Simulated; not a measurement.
# CaTl: biaxial against axial strain

The task, for CaTl: strain the cell in the xy plane and along z independently.

Computed with an electronic-structure code (DFT PBEsol, scalar-relativistic, plane waves, PAW, unless a step's input says otherwise).

## 1. Starting point

The structure is cubic, space group Pm-3m (No. 221). Conventional cell: a = 3.847 Å, b = 3.847 Å, c = 3.847 Å, α = 90.00°, β = 90.00°, γ = 90.00°. Ca (site symmetry m-3m) is surrounded by 8 Tl at 3.33 Å. Tl (site symmetry m-3m) is surrounded by 8 Ca at 3.33 Å.

Coordinates:

```
Ca Tl
1.0
     3.84700    0.00000    0.00000
     0.00000    3.84700    0.00000
     0.00000    0.00000    3.84700
Ca Tl
1 1
Direct
  0.00000 0.00000 0.00000
  0.50000 0.50000 0.50000
```

The structure comes from the Crystallography Open Database.

## 2. Probe: one point at the start

The input, input.yaml:

```yaml
crystal:
  lattice:
    - [3.847, 0.0, 0.0]
    - [0.0, 3.847, 0.0]
    - [0.0, 0.0, 3.847]
  atoms:
    - { symbol: Ca, position: [0.0, 0.0, 0.0] }
    - { symbol: Tl, position: [0.5, 0.5, 0.5] }
basis:
  ecutwfc: 420
kpoints:
  mp_grid: { grid: [6, 6, 6] }
hamiltonian:
  xc: pbesol
scf:
  occupations: { method: gaussian, width: 0.1 }
output:
  forces: true
  stress: true
  eigenvalues: true
```

The log of the run, cut to the lines that bear on the results:

```text
[...]
SCF converged after 6 iterations
Free energy (F): -13090.423791 eV
[...]
E sigma→0 (E₀):  -13090.421630 eV
Entropy (-TS):   -0.004321 eV (-2.161 meV/atom)
Fermi energy:    9.324389 eV
[...]
--- Forces (eV/Å), atoms counted from 1 ---
  atom   1  Ca     0.00000000    -0.00000000    -0.00000000
  atom   2  Tl     0.00000000     0.00000000    -0.00000000
[...]
--- Stress (GPa, compression-positive) ---
       -0.558883       0.000000      -0.000000
        0.000000      -0.558883       0.000000
       -0.000000       0.000000      -0.558883
  P = ⅓ Tr σ = -0.5589 GPa (-5.589 kbar)
--- Band table (eV; the first three rows and the last of 20) ---
  k-point 0: bands = ["-32.1161", "-13.1767", "-13.1767", "-13.1767", "-2.3418", "-2.3418", "-2.1424", "-2.1424", "-2.1424", "0.7745", "10.4874", "10.4874", "12.2102", "12.2102", "12.2102", "13.2361"]
[...]
```

Wall time 1.4 s (1 thread of an x86-64 CPU, shared host); peak memory 0.43 GiB.

No relaxation comes first: the listed cell is the starting point.

## 3. The reference: the undisturbed cell on the scan's mesh

Edit input.yaml of step 2 so:

```diff
@@ -11,3 +11,3 @@
 kpoints:
-  mp_grid: { grid: [6, 6, 6] }
+  mp_grid: { grid: [12, 12, 12] }
 hamiltonian:
@@ -15,3 +15,3 @@
 scf:
-  occupations: { method: gaussian, width: 0.1 }
+  occupations: { method: gaussian, width: 0.15 }
 output:
```

The log of the run, cut to the lines that bear on the results:

```text
Warning: RAYON_NUM_THREADS=1 ignored (pool sized by the plan → 1); use --threads N
[...]
Pseudopotentials: kind: paw
Pseudopotential: Ca, paw, valence charge 10, recommended cutoff 420 eV (normal), Ca.paw
Pseudopotential: Tl, paw, valence charge 13, recommended cutoff 420 eV (normal), Tl.paw
Functional definition: PBEsol
[...]
Crystal: 2 atoms, lattice volume = 56.933 Å³
Basis set: ecut = 420 eV, 1141 PW (Γ), exchange–correlation on 54×54×54 points (8 copies of the dense FFT grid, shifted against one another)
Bands: 16, of which v1, the nominal top of the filled ones, is band 12 counted from 1 (11 counted from 0)
Symmetry: 48 space group operations
Space group: Pm-3m (ITA 221), of the structure as read, at distance tolerance 3.8e-5 Å
k-points: 84 of 1728
[...]
SCF iter   1: F=—  HF=-13090.414455 eV  |F-HF|=—  |Δ(HF+E_count)|=         —  Δρ=2.91e-3  dr2=6.19e-3  ethr=1.77e-3  ⟨swp⟩=5.9  Hψ=7442  notcnv=0
[...]
SCF iter   6: F=-13090.412645 eV  HF=-13090.412645 eV  |F-HF|=2.16e-8  |Δ(HF+E_count)|=   1.57e-7  Δρ=5.74e-6  dr2=3.77e-8  ethr=4.35e-10  ⟨swp⟩=5.9  Hψ=5977  notcnv=0
[...]
SCF converged after 6 iterations
Free energy (F): -13090.412645 eV
[...]
E sigma→0 (E₀):  -13090.405150 eV
Entropy (-TS):   -0.014992 eV (-7.496 meV/atom)
Fermi energy:    9.174688 eV
[...]
--- Forces (eV/Å), atoms counted from 1 ---
  atom   1  Ca    -0.00000000    -0.00000000    -0.00000000
  atom   2  Tl     0.00000000    -0.00000000    -0.00000000
[...]
--- Stress (GPa, compression-positive) ---
       -0.734542       0.000000       0.000000
        0.000000      -0.734542       0.000000
       -0.000000       0.000000      -0.734542
  P = ⅓ Tr σ = -0.7345 GPa (-7.345 kbar)
--- Band table (eV; the first three rows and the last of 84) ---
  k-point 0: bands = ["-32.0861", "-13.1485", "-13.1485", "-13.1485", "-2.3604", "-2.3604", "-2.1613", "-2.1613", "-2.1613", "0.7668", "10.4990", "10.4990", "12.2052", "12.2052", "12.2052", "13.2570"]
[...]
```

Wall time 3.1 s (1 thread of an x86-64 CPU, shared host); peak memory 0.49 GiB.

Reference values: F = -13090.4126 eV; pressure -0.73 GPa; largest force 0.000 eV/Å; gap on the mesh none (metal).

## 4. The scan: biaxial against axial strain

The cell is strained by p along both x and y and by q along z, with fractional coordinates fixed.

## 5. p = -0.080, q = -0.080

Edit input.yaml of step 3 so:

```diff
@@ -2,5 +2,5 @@
   lattice:
-    - [3.847, 0.0, 0.0]
-    - [0.0, 3.847, 0.0]
-    - [0.0, 0.0, 3.847]
+    - [3.53924, 0.0, 0.0]
+    - [0.0, 3.53924, 0.0]
+    - [0.0, 0.0, 3.53924]
   atoms:
```

The log of the run, cut to the lines that bear on the results:

```text
Warning: RAYON_NUM_THREADS=1 ignored (pool sized by the plan → 1); use --threads N
[...]
[... 4 set-up lines as earlier in the session ...]
[...]
Crystal: 2 atoms, lattice volume = 44.333 Å³
Basis set: ecut = 420 eV, 847 PW (Γ), exchange–correlation on 48×48×48 points (8 copies of the dense FFT grid, shifted against one another)
Bands: 16, of which v1, the nominal top of the filled ones, is band 12 counted from 1 (11 counted from 0)
[... 1 set-up line as earlier in the session ...]
Space group: Pm-3m (ITA 221), of the structure as read, at distance tolerance 3.5e-5 Å
k-points: 84 of 1728
[...]
SCF iter   1: F=—  HF=-13090.008214 eV  |F-HF|=—  |Δ(HF+E_count)|=         —  Δρ=3.63e-3  dr2=6.10e-3  ethr=1.77e-3  ⟨swp⟩=7.4  Hψ=7989  notcnv=0
[...]
SCF iter   6: F=-13090.005519 eV  HF=-13090.005519 eV  |F-HF|=2.10e-8  |Δ(HF+E_count)|=   3.32e-7  Δρ=5.49e-6  dr2=2.40e-8  ethr=4.35e-10  ⟨swp⟩=6.4  Hψ=6381  notcnv=0
[...]
SCF converged after 6 iterations
Free energy (F): -13090.005519 eV
[...]
E sigma→0 (E₀):  -13090.000871 eV
Entropy (-TS):   -0.009296 eV (-4.648 meV/atom)
Fermi energy:    12.518883 eV
[...]
--- Forces (eV/Å), atoms counted from 1 ---
  atom   1  Ca    -0.00000000     0.00000000     0.00000000
  atom   2  Tl     0.00000000    -0.00000000    -0.00000000
[...]
--- Stress (GPa, compression-positive) ---
       14.336706      -0.000000      -0.000000
        0.000000      14.336706       0.000000
       -0.000000       0.000000      14.336706
  P = ⅓ Tr σ = 14.3367 GPa (143.367 kbar)
--- Band table (eV; the first three rows and the last of 84) ---
  k-point 0: bands = ["-28.1346", "-9.2173", "-9.2173", "-9.2173", "0.4350", "0.4350", "0.8657", "0.8657", "0.8657", "2.9343", "13.7968", "13.7968", "16.3572", "16.3572", "16.3572", "17.3589"]
[...]
```

Run time: 2.5 s. Hardware: 1 thread of an x86-64 CPU, shared host; peak memory 0.47 GiB.

## 6. At p = -0.080, q = 0.000

Edit input.yaml of step 5 so:

```diff
@@ -4,3 +4,3 @@
     - [0.0, 3.53924, 0.0]
-    - [0.0, 0.0, 3.53924]
+    - [0.0, 0.0, 3.847]
   atoms:
```

The log of the run, cut to the lines that bear on the results:

```text
Warning: RAYON_NUM_THREADS=1 ignored (pool sized by the plan → 1); use --threads N
[...]
[... 4 set-up lines as earlier in the session ...]
[...]
Crystal: 2 atoms, lattice volume = 48.188 Å³
Basis set: ecut = 420 eV, 953 PW (Γ), exchange–correlation on 48×48×54 points (8 copies of the dense FFT grid, shifted against one another)
Bands: 16, of which v1, the nominal top of the filled ones, is band 12 counted from 1 (11 counted from 0)
Symmetry: 16 space group operations
Space group: P4/mmm (ITA 123), of the structure as read, at distance tolerance 3.6e-5 Å
k-points: 196 of 1728
[...]
SCF iter   1: F=—  HF=-13090.252088 eV  |F-HF|=—  |Δ(HF+E_count)|=         —  Δρ=3.48e-3  dr2=6.45e-3  ethr=1.77e-3  ⟨swp⟩=7.0  Hψ=18358  notcnv=0
[...]
SCF iter   6: F=-13090.249527 eV  HF=-13090.249527 eV  |F-HF|=3.18e-10  |Δ(HF+E_count)|=   7.22e-8  Δρ=7.30e-6  dr2=1.71e-8  ethr=4.35e-10  ⟨swp⟩=5.9  Hψ=15389  notcnv=0
[...]
SCF converged after 6 iterations
Free energy (F): -13090.249527 eV
[...]
E sigma→0 (E₀):  -13090.244643 eV
Entropy (-TS):   -0.009767 eV (-4.884 meV/atom)
Fermi energy:    11.288575 eV
[...]
--- Forces (eV/Å), atoms counted from 1 ---
  atom   1  Ca    -0.00000000    -0.00000000     0.00000000
  atom   2  Tl     0.00000000     0.00000000     0.00000000
[...]
--- Stress (GPa, compression-positive) ---
        8.028561       0.000000       0.000000
        0.000000       8.028561       0.000000
        0.000000       0.000000       6.626131
  P = ⅓ Tr σ = 7.5611 GPa (75.611 kbar)
--- Band table (eV; the first three rows and the last of 196) ---
  k-point 0: bands = ["-29.5385", "-10.6488", "-10.5922", "-10.5922", "-0.6044", "-0.5205", "-0.2266", "-0.2266", "-0.1688", "2.1276", "12.4956", "12.6439", "13.7435", "15.4494", "15.4494", "15.8190"]
[...]
```

Run time: 6 s. Hardware: 1 thread of an x86-64 CPU, shared host; peak memory 0.53 GiB.

## 7. At p = -0.080, q = 0.080

Edit input.yaml of step 6 so:

```diff
@@ -4,3 +4,3 @@
     - [0.0, 3.53924, 0.0]
-    - [0.0, 0.0, 3.847]
+    - [0.0, 0.0, 4.15476]
   atoms:
```

The log of the run, cut to the lines that bear on the results:

```text
[...]
SCF converged after 6 iterations
Free energy (F): -13090.339290 eV
[...]
E sigma→0 (E₀):  -13090.334568 eV
Entropy (-TS):   -0.009446 eV (-4.723 meV/atom)
Fermi energy:    10.261825 eV
[...]
--- Forces (eV/Å), atoms counted from 1 ---
  atom   1  Ca    -0.00000000     0.00000000     0.00000000
  atom   2  Tl     0.00000000    -0.00000000     0.00000000
[...]
--- Stress (GPa, compression-positive) ---
        3.880603       0.000000       0.000000
        0.000000       3.880603       0.000000
        0.000000       0.000000       1.124715
  P = ⅓ Tr σ = 2.9620 GPa (29.620 kbar)
--- Band table (eV; the first three rows and the last of 196) ---
  k-point 0: bands = ["-30.7753", "-11.8853", "-11.8054", "-11.8054", "-1.4925", "-1.3714", "-1.1393", "-1.1393", "-1.0533", "1.4370", "11.2206", "11.6310", "11.6696", "14.5311", "14.5311", "14.6941"]
[...]
```

It took 6.4 s on 1 thread of an x86-64 CPU, shared host; peak memory 0.54 GiB.

## 8. p = 0.000, q = -0.080

Edit input.yaml of step 7 so:

```diff
@@ -2,5 +2,5 @@
   lattice:
-    - [3.53924, 0.0, 0.0]
-    - [0.0, 3.53924, 0.0]
-    - [0.0, 0.0, 4.15476]
+    - [3.847, 0.0, 0.0]
+    - [0.0, 3.847, 0.0]
+    - [0.0, 0.0, 3.53924]
   atoms:
```

The log of the run, cut to the lines that bear on the results:

```text
[...]
SCF converged after 6 iterations
Free energy (F): -13090.370557 eV
[...]
E sigma→0 (E₀):  -13090.364961 eV
Entropy (-TS):   -0.011191 eV (-5.596 meV/atom)
Fermi energy:    10.170322 eV
[...]
--- Forces (eV/Å), atoms counted from 1 ---
  atom   1  Ca     0.00000000     0.00000000     0.00000000
  atom   2  Tl     0.00000000    -0.00000000     0.00000000
[...]
--- Stress (GPa, compression-positive) ---
        1.922698       0.000000       0.000000
        0.000000       1.922698       0.000000
        0.000000       0.000000       4.171383
  P = ⅓ Tr σ = 2.6723 GPa (26.723 kbar)
--- Band table (eV; the first three rows and the last of 196) ---
  k-point 0: bands = ["-30.8546", "-11.9343", "-11.9343", "-11.8938", "-1.5393", "-1.4464", "-1.2553", "-1.1949", "-1.1949", "1.4096", "11.4647", "11.4769", "12.9228", "12.9228", "14.3426", "14.6472"]
[...]
```

It took 5.7 s on 1 thread of an x86-64 CPU, shared host; peak memory 0.55 GiB.

## 9. At p = 0.000, q = 0.080

Edit input.yaml of step 8 so:

```diff
@@ -4,3 +4,3 @@
     - [0.0, 3.847, 0.0]
-    - [0.0, 0.0, 3.53924]
+    - [0.0, 0.0, 4.15476]
   atoms:
```

The log of the run, cut to the lines that bear on the results:

```text
Warning: RAYON_NUM_THREADS=1 ignored (pool sized by the plan → 1); use --threads N
[...]
[... 4 set-up lines as earlier in the session ...]
[...]
Crystal: 2 atoms, lattice volume = 61.488 Å³
Basis set: ecut = 420 eV, 1213 PW (Γ), exchange–correlation on 54×54×60 points (8 copies of the dense FFT grid, shifted against one another)
Bands: 16, of which v1, the nominal top of the filled ones, is band 12 counted from 1 (11 counted from 0)
[... 1 set-up line as earlier in the session ...]
Space group: P4/mmm (ITA 123), of the structure as read, at distance tolerance 3.9e-5 Å
k-points: 196 of 1728
[...]
SCF iter   1: F=—  HF=-13090.354014 eV  |F-HF|=—  |Δ(HF+E_count)|=         —  Δρ=2.94e-3  dr2=7.28e-3  ethr=1.77e-3  ⟨swp⟩=6.0  Hψ=17549  notcnv=0
[...]
SCF iter   6: F=-13090.352300 eV  HF=-13090.352300 eV  |F-HF|=3.46e-8  |Δ(HF+E_count)|=   2.20e-7  Δρ=6.75e-6  dr2=6.40e-8  ethr=4.35e-10  ⟨swp⟩=6.0  Hψ=14299  notcnv=0
[...]
SCF converged after 6 iterations
Free energy (F): -13090.352300 eV
[...]
E sigma→0 (E₀):  -13090.345656 eV
Entropy (-TS):   -0.013287 eV (-6.644 meV/atom)
Fermi energy:    8.284457 eV
[...]
--- Forces (eV/Å), atoms counted from 1 ---
  atom   1  Ca     0.00000000     0.00000000     0.00000000
  atom   2  Tl     0.00000000     0.00000000     0.00000000
[...]
--- Stress (GPa, compression-positive) ---
       -2.521570       0.000000       0.000000
        0.000000      -2.521570       0.000000
        0.000000       0.000000      -3.390429
  P = ⅓ Tr σ = -2.8112 GPa (-28.112 kbar)
--- Band table (eV; the first three rows and the last of 196) ---
  k-point 0: bands = ["-33.1729", "-14.2391", "-14.2176", "-14.2176", "-3.1544", "-3.1038", "-2.9737", "-2.9737", "-2.9487", "0.2068", "9.4996", "9.6457", "10.2717", "11.5981", "11.5981", "12.0964"]
[...]
```

Run time: 7.4 s. Hardware: 1 thread of an x86-64 CPU, shared host; peak memory 0.57 GiB.

[end of part 1 of 2]

Hardware used for the timed runs behind this: 1 to 4 threads of Intel Xeon Platinum 8488C (Sapphire Rapids), where recorded. Some machines were shared, and the program was a development build.
